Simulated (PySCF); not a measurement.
**Germanium difluoride (GeF2): NMR shifts and electronic excitations in gas and solvents, part 1 of 2**

Aim: compute the NMR shifts and electronic excitations of Germanium difluoride (GeF2) (`[F][Ge][F]`), and see what a dielectric continuum does where one was used.

Computed with PySCF 2.14.0, with density-fitted response routines of our own, on a single molecule, in the gas phase or a continuum. Atoms are numbered from 0 throughout.

**Experimental background.**

From NIST CCCBDB Release 22 (SRD 101), experimental dipoles, for the gas: dipole moment 2.61 D.

The results are compared with them further down.

### 1 Starting geometry

3 atoms, charge 0, multiplicity 1; geometry from: GFN2-xTB. The atoms were then displaced at random by about 0.01 Å, so the start is not that level's minimum.

Bonds of the start (Å): F0–Ge1 1.79, Ge1–F2 1.79.

### 2 Relaxing the molecule at PBE0-D3(BJ)/def2-TZVP

Job settings and geometry (Å):

```
{"job": {"xc": "PBE0", "basis": "def2-TZVP", "d3": "d3bj", "grid": 2, "shake": 0.01, "kind": "geom"}, "charge": 0, "multiplicity": 1}
F     -1.295580    -0.439540     0.002540
Ge    -0.005420     0.807820    -0.015210
F      1.307020    -0.403220    -0.006510
```

Run with:

```
OMP_NUM_THREADS=1 python probes_run.py task.json out
```

One launch serves the whole session: the jobs run in the order shown.

Log:

```text
step   0  E = -2276.40606271  max force = 0.035359
step   1  E = -2276.39756204  max force = 0.079262
step   2  E = -2276.40791141  max force = 0.010452
step   3  E = -2276.40845112  max force = 0.001759
step   4  E = -2276.40846182  max force = 0.000283
optimisation converged
```

It took 25 s on 1 thread of Arm Neoverse N1, shared host; peak memory 0.42 GiB.

Relaxation path: (the energy doesn't fall at every step)

| step | energy from step 0 (eV) | largest force component (eV/Å) |
| --- | --- | --- |
| 0 | 0.0000 | 1.8182 |
| 1 | 0.2313 | 4.0758 |
| 2 | -0.0503 | 0.5375 |
| 3 | -0.0650 | 0.0905 |
| 4 | -0.0653 | 0.0146 |

Distances of close pairs at the start and the end, largest changes first:

| bond | before (Å) | after (Å) | change (Å) |
| --- | --- | --- | --- |
| F0–Ge1 | 1.795 | 1.745 | -0.050 |
| Ge1–F2 | 1.786 | 1.744 | -0.042 |

The next job starts from the end point, and lists it.

```csv
at the end point,value
point group (found at 0.08 Å tolerance),C2v
"rotational constants (GHz, main isotopes)","15.128, 7.768, 5.133"
dipole moment (D),2.47
```

### 3 NMR shieldings: PBE0/pcSseg-2

Job settings and geometry (Å):

```
{"job": {"kind": "nmr", "xc": "PBE0", "basis": "pcSseg-2"}, "charge": 0, "multiplicity": 1}
F      0.046940     1.351410    -0.026591
Ge     0.732387    -0.252897    -0.007636
F     -0.773213    -1.133414     0.015044
```

With the program's defaults for keys left out, this is: GIAO PBE0/pcSseg-2 NMR shielding, non-relativistic, gas phase.

Log:

```text
coarse grid: 18016 points
cycle   1  E = -2276.2731527854  dE = -5.866e-01  |g| = 1.316e+00  |ddm| = 1.455e+00
cycle   2  E = -2275.7284786757  dE =  5.447e-01  |g| = 2.311e+00  |ddm| = 1.366e+00
cycle   3  E = -2276.4343582798  dE = -7.059e-01  |g| = 2.815e-01  |ddm| = 9.319e-01
cycle   4  E = -2276.4449705192  dE = -1.061e-02  |g| = 1.045e-01  |ddm| = 1.396e-01
cycle   5  E = -2276.4458074745  dE = -8.370e-04  |g| = 7.896e-03  |ddm| = 3.710e-02
cycle   6  E = -2276.4458139492  dE = -6.475e-06  |g| = 9.785e-04  |ddm| = 3.898e-03
final grid: 36248 points
cycle   7  E = -2276.4458259098  dE = -2.343e-07  |g| = 1.237e-03  |ddm| = 1.349e-03
cycle   8  E = -2276.4458255097  dE =  4.001e-07  |g| = 2.036e-03  |ddm| = 1.181e-03
cycle   9  E = -2276.4458261245  dE = -6.148e-07  |g| = 1.746e-04  |ddm| = 7.690e-04
cycle  10  E = -2276.4458261275  dE = -2.964e-09  |g| = 4.355e-05  |ddm| = 6.900e-05
cycle  11  E = -2276.4458261277  dE = -2.083e-10  |g| = 1.241e-05  |ddm| = 2.101e-05
converged SCF energy = -2276.4458261277

GIAO shielding tensors (ppm)
atom      isotropic    diamagn.    paramagn.     s11        s22        s33       span
  0 F      118.339     471.210    -352.871   -204.385    196.498    362.905    567.290
  1 Ge    1376.060    2752.795   -1376.735   1031.310   1322.850   1774.019    742.709
  2 F      118.400     471.195    -352.795   -204.232    196.585    362.847    567.079
```

It took 9.8 s on 1 thread of Arm Neoverse N1, shared host; peak memory 0.55 GiB.

The references, computed at this level on geometries of the same kind, shield at (ppm): 19F CFCl3 174.3, 73Ge GeMe4 1338. Their shielding less the atom's gives the shift. The references are single molecules in the gas phase, so shifts against H2O, NH3, PH3, H3PO4 or CFCl3 are not on the usual liquid scales and can be off by tens of ppm. Atoms listed in one row are averaged.

```
 atoms              environment  σ (ppm)  δ (ppm)
F0, F2    fluorine bonded to Ge    118.4     55.9
   Ge1  germanium bonded to 2 F     1376      -38
```

The run also stored atomic charges by several schemes (e):

| atoms | Mulliken | IAO | Hirshfeld | ESP fit |
| --- | --- | --- | --- | --- |
| F0, F2 | -0.43 | -0.52 | -0.26 | -0.25 |
| Ge1 | 0.86 | 1.04 | 0.53 | 0.50 |

Mayer bond orders: F0–Ge1 0.87, Ge1–F2 0.87.

### 4 NMR shieldings: KT3/pcSseg-2

Job settings and geometry (Å):

```
{"job": {"kind": "nmr", "xc": "KT3", "basis": "pcSseg-2", "pop": false}, "charge": 0, "multiplicity": 1}
F      0.046940     1.351410    -0.026591
Ge     0.732387    -0.252897    -0.007636
F     -0.773213    -1.133414     0.015044
```

Method: GIAO KT3/pcSseg-2 NMR shielding, non-relativistic, gas phase.

Log:

```text
coarse grid: 18016 points
cycle   1  E = -2286.9981325871  dE = -4.446e-01  |g| = 1.236e+00  |ddm| = 1.357e+00
cycle   2  E = -2284.7916275100  dE =  2.207e+00  |g| = 3.603e+00  |ddm| = 1.929e+00
cycle   3  E = -2287.2089488772  dE = -2.417e+00  |g| = 1.790e-01  |ddm| = 1.628e+00
cycle   4  E = -2287.2156434531  dE = -6.695e-03  |g| = 1.218e-01  |ddm| = 2.835e-01
cycle   5  E = -2287.2176391826  dE = -1.996e-03  |g| = 3.277e-02  |ddm| = 5.356e-02
cycle   6  E = -2287.2177730102  dE = -1.338e-04  |g| = 9.555e-03  |ddm| = 2.865e-02
cycle   7  E = -2287.2177808655  dE = -7.855e-06  |g| = 6.776e-03  |ddm| = 6.078e-03
cycle   8  E = -2287.2177883932  dE = -7.528e-06  |g| = 6.105e-04  |ddm| = 3.094e-03
final grid: 36248 points
cycle   9  E = -2287.2178575143  dE = -5.208e-07  |g| = 1.027e-03  |ddm| = 1.640e-03
cycle  10  E = -2287.2178567471  dE =  7.671e-07  |g| = 2.369e-03  |ddm| = 1.568e-03
cycle  11  E = -2287.2178576886  dE = -9.414e-07  |g| = 2.518e-04  |ddm| = 1.035e-03
cycle  12  E = -2287.2178576954  dE = -6.776e-09  |g| = 7.505e-05  |ddm| = 1.362e-04
cycle  13  E = -2287.2178576960  dE = -5.948e-10  |g| = 3.517e-05  |ddm| = 4.060e-05
cycle  14  E = -2287.2178576961  dE = -1.769e-10  |g| = 8.097e-06  |ddm| = 1.697e-05
converged SCF energy = -2287.2178576961

GIAO shielding tensors (ppm)
atom      isotropic    diamagn.    paramagn.     s11        s22        s33       span
  0 F       99.752     473.825    -374.073   -229.290    178.849    349.698    578.988
  1 Ge    1385.635    2757.845   -1372.210   1096.001   1316.843   1744.059    648.058
  2 F       99.847     473.811    -373.964   -229.069    178.951    349.659    578.729
```

Wall time 11 s (1 thread of Arm Neoverse N1, shared host); peak memory 0.48 GiB.

This run: δ F0 45.7, Ge1 -50 ppm (means over like atoms).

### 5 NMR shieldings: wB97X-D/pcSseg-2

Job settings and geometry (Å):

```
{"job": {"kind": "nmr", "xc": "wB97X-D", "basis": "pcSseg-2", "pop": false}, "charge": 0, "multiplicity": 1}
F      0.046940     1.351410    -0.026591
Ge     0.732387    -0.252897    -0.007636
F     -0.773213    -1.133414     0.015044
```

Method: GIAO wB97X-D/pcSseg-2 NMR shielding, non-relativistic, gas phase.

Log:

```text
coarse grid: 18016 points
cycle   1  E = -2276.7314096754  dE = -6.885e-01  |g| = 1.316e+00  |ddm| = 1.417e+00
cycle   2  E = -2276.5426755912  dE =  1.887e-01  |g| = 1.804e+00  |ddm| = 1.114e+00
cycle   3  E = -2276.9098623245  dE = -3.672e-01  |g| = 1.069e-01  |ddm| = 5.909e-01
cycle   4  E = -2276.9112707345  dE = -1.408e-03  |g| = 5.772e-02  |ddm| = 6.737e-02
cycle   5  E = -2276.9115612094  dE = -2.905e-04  |g| = 5.319e-03  |ddm| = 1.832e-02
cycle   6  E = -2276.9115703425  dE = -9.133e-06  |g| = 1.033e-03  |ddm| = 9.066e-03
final grid: 36248 points
cycle   7  E = -2276.9114734851  dE = -1.420e-06  |g| = 6.607e-04  |ddm| = 2.621e-03
cycle   8  E = -2276.9114735790  dE = -9.381e-08  |g| = 6.334e-04  |ddm| = 7.641e-04
cycle   9  E = -2276.9114736351  dE = -5.613e-08  |g| = 1.366e-04  |ddm| = 2.837e-04
cycle  10  E = -2276.9114736438  dE = -8.730e-09  |g| = 5.655e-05  |ddm| = 1.931e-04
cycle  11  E = -2276.9114736447  dE = -9.359e-10  |g| = 2.401e-05  |ddm| = 7.076e-05
converged SCF energy = -2276.9114736447

GIAO shielding tensors (ppm)
atom      isotropic    diamagn.    paramagn.     s11        s22        s33       span
  0 F      117.588     470.455    -352.867   -209.505    198.679    363.589    573.094
  1 Ge    1359.532    2753.026   -1393.494    992.941   1315.352   1770.302    777.361
  2 F      117.587     470.437    -352.850   -209.501    198.700    363.562    573.063
```

Run time: 9.8 s. Hardware: 1 thread of Arm Neoverse N1, shared host; peak memory 0.56 GiB.

Key values: δ F0 67.4, Ge1 -29 ppm (means over like atoms).

### 6 Shielding tensors: B97-2/pcSseg-2

Job settings and geometry (Å):

```
{"job": {"kind": "nmr", "xc": "B97-2", "basis": "pcSseg-2", "pop": false}, "charge": 0, "multiplicity": 1}
F      0.046940     1.351410    -0.026591
Ge     0.732387    -0.252897    -0.007636
F     -0.773213    -1.133414     0.015044
```

Level: GIAO B97-2/pcSseg-2 NMR shielding, non-relativistic, gas phase.

Log:

```text
coarse grid: 18016 points
cycle   1  E = -2277.2060172038  dE = -5.722e-01  |g| = 1.246e+00  |ddm| = 1.417e+00
cycle   2  E = -2276.5398731305  dE =  6.661e-01  |g| = 2.393e+00  |ddm| = 1.406e+00
cycle   3  E = -2277.3705724082  dE = -8.307e-01  |g| = 2.437e-01  |ddm| = 9.930e-01
cycle   4  E = -2277.3786858277  dE = -8.113e-03  |g| = 1.134e-01  |ddm| = 1.395e-01
cycle   5  E = -2277.3796444078  dE = -9.586e-04  |g| = 1.029e-02  |ddm| = 3.854e-02
cycle   6  E = -2277.3796562015  dE = -1.179e-05  |g| = 1.334e-03  |ddm| = 5.510e-03
cycle   7  E = -2277.3796564029  dE = -2.014e-07  |g| = 8.321e-04  |ddm| = 1.053e-03
final grid: 36248 points
cycle   8  E = -2277.3796961293  dE = -3.468e-08  |g| = 1.585e-03  |ddm| = 1.269e-03
cycle   9  E = -2277.3796950812  dE =  1.048e-06  |g| = 3.051e-03  |ddm| = 1.740e-03
cycle  10  E = -2277.3796965172  dE = -1.436e-06  |g| = 6.627e-05  |ddm| = 1.143e-03
cycle  11  E = -2277.3796965175  dE = -3.174e-10  |g| = 1.995e-05  |ddm| = 3.052e-05
converged SCF energy = -2277.3796965175

GIAO shielding tensors (ppm)
atom      isotropic    diamagn.    paramagn.     s11        s22        s33       span
  0 F      122.435     471.579    -349.145   -196.687    199.848    364.143    560.830
  1 Ge    1377.470    2754.037   -1376.567   1036.395   1322.432   1773.583    737.188
  2 F      122.503     471.563    -349.060   -196.520    199.932    364.098    560.617
```

It took 7.4 s on 1 thread of Arm Neoverse N1, shared host; peak memory 0.56 GiB.

Key values: δ F0 53.5, Ge1 -49 ppm (means over like atoms).

### 7 Nuclear shieldings: WP04/pcSseg-2 in chloroform

Job settings and geometry (Å):

```
{"job": {"kind": "nmr", "xc": "WP04", "basis": "pcSseg-2", "pop": false, "solvent": "chloroform"}, "charge": 0, "multiplicity": 1}
F      0.046940     1.351410    -0.026591
Ge     0.732387    -0.252897    -0.007636
F     -0.773213    -1.133414     0.015044
```

With the program's defaults for keys left out, this is: GIAO WP04/pcSseg-2 NMR shielding, non-relativistic, IEF-PCM chloroform.

Log:

```text
coarse grid: 18016 points
cycle   1  E = -2291.0648849989  dE = -4.582e-01  |g| = 1.388e+00  |ddm| = 1.268e+00
cycle   2  E = -2289.6510552597  dE =  1.414e+00  |g| = 3.152e+00  |ddm| = 1.695e+00
cycle   3  E = -2291.3325315934  dE = -1.681e+00  |g| = 1.806e-01  |ddm| = 1.310e+00
cycle   4  E = -2291.3378302901  dE = -5.299e-03  |g| = 1.044e-01  |ddm| = 1.932e-01
cycle   5  E = -2291.3383621701  dE = -5.319e-04  |g| = 1.805e-02  |ddm| = 3.045e-02
cycle   6  E = -2291.3384158190  dE = -5.365e-05  |g| = 2.274e-03  |ddm| = 1.169e-02
cycle   7  E = -2291.3384163469  dE = -5.279e-07  |g| = 1.380e-03  |ddm| = 1.516e-03
final grid: 36248 points
cycle   8  E = -2291.3384710132  dE =  3.406e-07  |g| = 2.790e-03  |ddm| = 1.953e-03
cycle   9  E = -2291.3384675281  dE =  3.485e-06  |g| = 5.587e-03  |ddm| = 3.005e-03
cycle  10  E = -2291.3384721748  dE = -4.647e-06  |g| = 1.085e-04  |ddm| = 1.996e-03
cycle  11  E = -2291.3384721757  dE = -8.754e-10  |g| = 2.633e-05  |ddm| = 4.388e-05
converged SCF energy = -2291.3384721757

GIAO shielding tensors (ppm)
atom      isotropic    diamagn.    paramagn.     s11        s22        s33       span
  0 F      159.554     475.878    -316.324   -124.819    213.148    390.332    515.151
  1 Ge    1439.268    2758.670   -1319.403   1129.717   1355.915   1832.171    702.454
  2 F      159.591     475.862    -316.272   -124.720    213.191    390.301    515.021
```

Wall time 7.7 s (1 thread of Arm Neoverse N1, shared host); peak memory 0.56 GiB.

In short: δ F0 19.4, Ge1 -158 ppm (means over like atoms).

(Continued in part 2 of 2.)
